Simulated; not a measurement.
# Zr2S: a trial structure relaxed, part 2 of 2

The task: take a trial cell of Zr2S to zero force and stress.

DFT PBE, scalar-relativistic, plane waves, PAW. Earlier steps stand in the parts before.

### 4 Spin check on a coarse mesh

File input.yaml:

```yaml
crystal:
  lattice:
    - [3.3130968479, 0.0, 0.0]
    - [-1.656548424, 2.8692260355, 0.0]
    - [0.0, 0.0, 22.3272568083]
  atoms:
    - { symbol: Zr, position: [0.3333333333, 0.6666666667, 0.2826147424], spin: 1.0 }
    - { symbol: Zr, position: [0.6666666667, 0.3333333333, 0.559091144], spin: 1.0 }
    - { symbol: Zr, position: [0.3333333333, 0.6666666667, 0.440908856], spin: 1.0 }
    - { symbol: Zr, position: [0.6666666667, 0.3333333333, 0.7173852576], spin: 1.0 }
    - { symbol: S, position: [0.3333333333, 0.6666666667, 0.6396983662] }
    - { symbol: S, position: [0.6666666667, 0.3333333333, 0.3603016338] }
basis:
  ecutwfc: 420
kpoints:
  mp_grid: { grid: [6, 6, 1] }
hamiltonian:
  xc: pbe
scf:
  occupations: { method: gaussian, width: 0.1 }
  lower_state_search: "off"
output:
  forces: true
  stress: true
  eigenvalues: true
  populations: true
magnetization:
  spin_polarized: true
```

Run with:

```
> dft run input.yaml --threads 1 --pin off --max-ram 2560MiB --backend cpu --events-out ev --progress --plain --runs-dir out
```

The log of the run, cut to the lines that bear on the results:

```text
[...]
SCF converged after 17 iterations
Magnetization: 1.7785 μB (30.8892 up, 29.1108 down)
Absolute magnetization: 1.9071 μB (∫|ρ↑−ρ↓|, with the PAW one-centre terms)
Spin contamination: 0.0568 ħ² per cell (⟨S²⟩ above its minimum at these occupations)
Per-site moments (μB) at R_I (Å): [(0.32077853220066843, 1.0651355883496392), (-0.013771779253797968, 1.0833861278713035), (-0.013771779253798038, 1.083386127871304), (0.3207785322006692, 1.06513558834964), (-0.0033103194549971536, 1.06513558834964), (-0.0033103194549973275, 1.0651355883496392)]
Free energy (F): -18543.601856 eV
[...]
E sigma→0 (E₀):  -18543.594611 eV
Entropy (-TS):   -0.014488 eV (-2.415 meV/atom)
Fermi energy:    6.067303 eV
[...]
--- Forces (eV/Å), atoms counted from 1 ---
  atom   1  Zr     0.00000000    -0.00000000    -0.04420805
  atom   2  Zr     0.00000000     0.00000000    -0.03169990
  atom   3  Zr     0.00000000    -0.00000000     0.03169990
  atom   4  Zr     0.00000000     0.00000000     0.04420805
  atom   5  S      0.00000000     0.00000000     0.00929223
  atom   6  S     -0.00000000    -0.00000000    -0.00929223
[...]
--- Stress (GPa, compression-positive) ---
        0.192845      -0.000000       0.000000
        0.000000       0.192845      -0.000000
        0.000000      -0.000000       0.304590
  P = ⅓ Tr σ = 0.2301 GPa (2.301 kbar)
--- Band table (eV; the first three rows and the last of 14) ---
[...]
--- Löwdin populations: 6 sites ---
  site symbol       q [e]    m [muB]
     0     Zr     11.7974     0.8524
     1     Zr     11.8208    -0.0244
     2     Zr     11.8208    -0.0244
     3     Zr     11.7974     0.8524
     4      S      6.1174     0.0049
     5      S      6.1174     0.0049
  spilling = 0.008814 (of n_electrons = 60.000000)
```

Run time: 15 s. Hardware: 1 thread of Arm Neoverse V2, shared host; peak memory 0.51 GiB.

Per atom:

| atom | moment in the atom's sphere (μB) | Löwdin electrons |
| --- | --- | --- |
| Zr1 | 0.32 | 11.80 |
| Zr2 | -0.01 | 11.82 |
| Zr3 | -0.01 | 11.82 |
| Zr4 | 0.32 | 11.80 |
| S5 | 0.00 | 6.12 |
| S6 | 0.00 | 6.12 |

The Löwdin counts miss 0.53 of the 60 electrons, which the atomic orbitals do not span, so they are no charges.

The same cell is solved with trial moments on Zr. The largest site moment that stays is 0.32 μB and the cell's total 1.78 μB. The workflow keeps spin only above 0.25 μB on a site, so spin is kept from here on.

### 5 Full relaxation

The end of the coarse run is made exact in the group found at a tolerance of 0.06 Å and reduced to its primitive cell.

File input.yaml:

```yaml
crystal:
  lattice:
    - [3.3130968479, 0.0, 0.0]
    - [-1.656548424, 2.8692260355, 0.0]
    - [0.0, 0.0, 22.3272568083]
  atoms:
    - { symbol: Zr, position: [0.3333333333, 0.6666666667, 0.2826147424], spin: 0.35 }
    - { symbol: Zr, position: [0.6666666667, 0.3333333333, 0.559091144] }
    - { symbol: Zr, position: [0.3333333333, 0.6666666667, 0.440908856] }
    - { symbol: Zr, position: [0.6666666667, 0.3333333333, 0.7173852576], spin: 0.35 }
    - { symbol: S, position: [0.3333333333, 0.6666666667, 0.6396983662] }
    - { symbol: S, position: [0.6666666667, 0.3333333333, 0.3603016338] }
basis:
  ecutwfc: 420
kpoints:
  mp_grid: { grid: [12, 12, 2] }
hamiltonian:
  xc: pbe
scf:
  occupations: { method: gaussian, width: 0.1 }
output:
  forces: true
  stress: true
  eigenvalues: true
  populations: true
  write_density: true
  write_potential: true
  elf: true
  volumetric_format: npy
magnetization:
  spin_polarized: true
relax:
  adjacent_minimum: "off"
  f_tol: 0.01
  max_steps: 80
  cell: { stress_tol: 0.05 }
```

Run with:

```
> dft run input.yaml --threads 1 --pin off --max-ram 2560MiB --backend cpu --events-out ev --progress --plain --runs-dir out
```

The log of the run, cut to the lines that bear on the results:

```text
Warning: RAYON_NUM_THREADS=1 ignored (pool sized by the plan → 1); use --threads N
[...]
Pseudopotentials: kind: paw
Pseudopotential: Zr, paw, valence charge 12, recommended cutoff 420 eV (normal), Zr.paw
Pseudopotential: S, paw, valence charge 6, recommended cutoff 420 eV (normal), S.paw
Functional definition: PBE
[...]
Crystal: 6 atoms, lattice volume = 212.243 Å³
Basis set: ecut = 420 eV, 4203 PW (Γ), exchange–correlation on 48×48×300 points (8 copies of the dense FFT grid, shifted against one another)
Bands: 37, of which v1, the nominal top of the filled ones, is band 30 counted from 1 (29 counted from 0)
Symmetry: 12 space group operations
Space group: P-3m1 (ITA 164), of the structure as read, at distance tolerance 6.0e-5 Å
Magnetic group: BNS 164.85 (UNI 1315), of the structure as read, at distance tolerance 6.0e-5 Å
k-points: 38 of 288
[...]
Starting moments: Σ|m| = 0.7 μB on 2 of 6 sites
[...]
WARN: The output density's exchange-correlation potential varies sharply where the density is thin. Do not read a vacuum level from v_tot or v_xc, or from such a field of the output density. On a cell that repeats whose density bears no net charge and no dipole along the vacuum's axis use [...]
  cell:  # Å, volume = 213.1472 Å³
    - [3.319213064993635, 2.892084037609035e-11, 5.901391640805703e-19]
    - [-1.6596065325218636, 2.8745228348432366, -3.9531828108211573e-20]
    - [3.977000756047852e-18, 1.9885003780760343e-18, 22.339771530194138]
  atoms:
    - { symbol: Zr, position: [0.3333333333333333, 0.6666666666666666, 0.282385753769625] }
    - { symbol: Zr, position: [0.6666666666666667, 0.3333333333333333, 0.5591574955220361] }
    - { symbol: Zr, position: [0.3333333333333333, 0.6666666666666666, 0.4408425044779643] }
    - { symbol: Zr, position: [0.6666666666666667, 0.3333333333333333, 0.7176142462303753] }
    - { symbol: S, position: [0.3333333333333333, 0.6666666666666666, 0.639814152600431] }
    - { symbol: S, position: [0.6666666666666667, 0.3333333333333333, 0.3601858473995694] }
--- Löwdin populations: 6 sites ---
  site symbol       q [e]    m [muB]
     0     Zr     11.7884     0.8243
     1     Zr     11.8135    -0.0832
     2     Zr     11.8135    -0.0832
     3     Zr     11.7884     0.8243
     4      S      6.1278     0.0107
     5      S      6.1278     0.0107
  spilling = 0.009011 (of n_electrons = 60.000000)
```

It took 6.2 min on 1 thread of Arm Neoverse V2, shared host; peak memory 0.77 GiB.

Step by step:

```csv
step,E - E(step 1) (eV/cell),largest force component (eV/Å),pressure (GPa),volume (Å³)
1,0.0000,0.0586,0.34,212.24
2,0.0317,0.3179,-0.93,215.28
3,-0.0010,0.0264,0.05,213.04
4,-0.0011,0.0175,0.01,213.07
5,-0.0011,0.0070,0.00,213.15
6,-0.0012,0.0070,0.00,213.15
```

Step 1 is the start. Step 6 repeats the geometry before it on a plane-wave basis chosen anew for that cell, so its energy need not be comparable with the rows above. Step 2 was tried and not accepted.

|  | before | after | change |
| --- | --- | --- | --- |
| a (Å) | 3.313 | 3.319 | +0.2 % |
| b (Å) | 3.313 | 3.319 | +0.2 % |
| c (Å) | 22.327 | 22.340 | +0.1 % |
| volume (Å³/atom) | 35.37 | 35.52 | +0.4 % |
| shortest distance (Å) | 2.582 | 2.587 | +0.2 % |
| space group (0.01 Å) | P-3m1 | P-3m1 | same |

The run keeps the 12 symmetry operations of the start, so it could not have lowered the symmetry.

Site by site:

| atom | moment in the atom's sphere (μB) | Löwdin electrons |
| --- | --- | --- |
| Zr1 | 0.30 | 11.79 |
| Zr2 | -0.04 | 11.81 |
| Zr3 | -0.04 | 11.81 |
| Zr4 | 0.30 | 11.79 |
| S5 | 0.00 | 6.13 |
| S6 | 0.00 | 6.13 |

The Löwdin counts miss 0.54 of the 60 electrons, which the atomic orbitals do not span, so they are no charges.

Density in a lattice plane of the grid's cell (edges 3.32 and 22.34 Å, at 0.333 of the third edge), which holds Zr and S.

Ten even steps from '0' (0.00 e/Å³) to '9' (3.87 e/Å³):
```
000000
000000
000000
000000
000252
000696
011000
000121
000797
000000
010000
000111
001212
010000
000000
000000
000000
000000
000000
000000
```
Columns run along the first of these edges and rows up along the second, over one cell in 6 and 20 even steps from the bottom left corner. Atoms in the plane (fractional): Zr at (0.67, 0.56), Zr at (0.67, 0.72), S at (0.67, 0.36).

ELF in the same plane.

Ten even steps from ' ' (0.00) to '@' (0.83):
```
            
            
  ..        
--**--      
::++::**@@##
..--::@@##@@
%%@@%%--::--
::**--::**::
::--::@@--@@
======::::::
::==::--++--
::..--%%@@%%
%%..%%%%..@@
..--::--++--
::..::++%%++
--::--**%%**
      ......
            
            
            
```
Columns run along the first of these edges and rows up along the second, over one cell in 6 and 20 even steps from the bottom left corner. Atoms in the plane (fractional): Zr at (0.67, 0.56), Zr at (0.67, 0.72), S at (0.67, 0.36).

Both are smooth fields of the valence electrons: close to the nuclei they are not physical.

Spin density (up less down) in a lattice plane of the grid's cell (edges 3.32 and 22.34 Å, at 0.333 of the third edge), which holds Zr and S.

Values in e/Å³, 12 rows by 6 columns:
```
 0.00  0.00  0.00  0.00  0.00  0.00
 0.00  0.00  0.00  0.00  0.00  0.00
 0.05  0.05  0.05  0.04  0.01  0.04
 0.00  0.00  0.00  0.01  0.01  0.01
 0.00  0.00  0.00  0.00 -0.02  0.00
 0.00  0.00  0.00  0.00 -0.01  0.00
 0.00  0.00  0.00  0.00  0.00  0.00
 0.00  0.01  0.00  0.00  0.00  0.00
 0.05  0.05  0.05  0.04  0.04  0.04
 0.00  0.00  0.00  0.00  0.00  0.00
 0.00  0.00  0.00  0.00  0.00  0.00
 0.00  0.00  0.00  0.00  0.00  0.00
```
Columns run along the first of these edges and rows up along the second, over one cell in 6 and 12 even steps from the bottom left corner. Atoms in the plane (fractional): Zr at (0.67, 0.56), Zr at (0.67, 0.72), S at (0.67, 0.36).

Maxima of ELF outside the ion cores: 0.87 in the shell around S, 0.8 Å from S; 0.78 outside the outer layer, 2.1 Å from Zr; 0.75 between the atoms, 2.0 Å from Zr.

### 6 Summary of results

This closing draws on all 2 parts. Changes of volume or cell count from the first structure of part 1.

```
                              quantity                                                                        value
symmetry at the end (tolerance 0.05 Å)                                                  space group P-3m1 (No. 164)
                     conventional cell  a = 3.319 Å, b = 3.319 Å, c = 22.340 Å, α = 90.00°, β = 90.00°, γ = 120.00°
                                volume                                                                35.52 Å³/atom
              energy over the elements                                                                -0.68 eV/atom
                       gap on the mesh                                                                 none (metal)
                          total moment                                                                 1.61 μB/cell
```

**Reading.** The space group P-3m1 (No. 164) is kept, and the volume per atom grows by 39.2 % from the first guess. A negative formation energy is needed for stability but isn't enough; other structures and compounds were not set against it here. No finished test with a distortion of lower symmetry is shown, so the end may be a saddle point. The cell holds empty space of several Å, a single layer or slab in vacuum, so volume, pressure and the long edge depend on that space. Other magnetic orders were not searched.
